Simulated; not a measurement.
BIr, 2 atoms in the cell. Symmetry: P-6m2, No. 187, hexagonal system. Conventional cell: a = 3.042 Å, b = 3.042 Å, c = 2.703 Å, α = 90.00°, β = 90.00°, γ = 120.00°. Ir (site symmetry -6m2) is surrounded by 6 B at 2.22 Å. Around B (site symmetry -6m2) lie 6 Ir at 2.22 Å. The cell comes from a database or a generator and needn't be the stable form of this composition.

* Program: an electronic-structure code
* Task: band structure
* Functional: HSE06
* Potentials or basis: built-in PAW
* Cutoff: 420 eV (not typed: the program's choice for these potentials)
* k mesh: 8 × 8 × 6
* Occupations: fermi-dirac, width 0.05 eV
* Spin: no spin polarisation
* Path: [["G", "M", "K", "G", "A", "L", "H", "A"], ["L", "M"], ["K", "H"]]
* Points for each segment of the path: 4

Hardware: 1 × NVIDIA H100 80GB HBM3 with 2 threads of AMD EPYC 7R13 Processor (Zen 3) (shared host).

**Question.** Estimate the wall time of this run.

**Answer.** It took 41 s on 1 × NVIDIA H100 80GB HBM3 with 2 threads of AMD EPYC 7R13 Processor (Zen 3) (shared host), peak memory 2.1 GiB. Counts: scf iterations 17, plane waves 417, k points 40, bands 16.
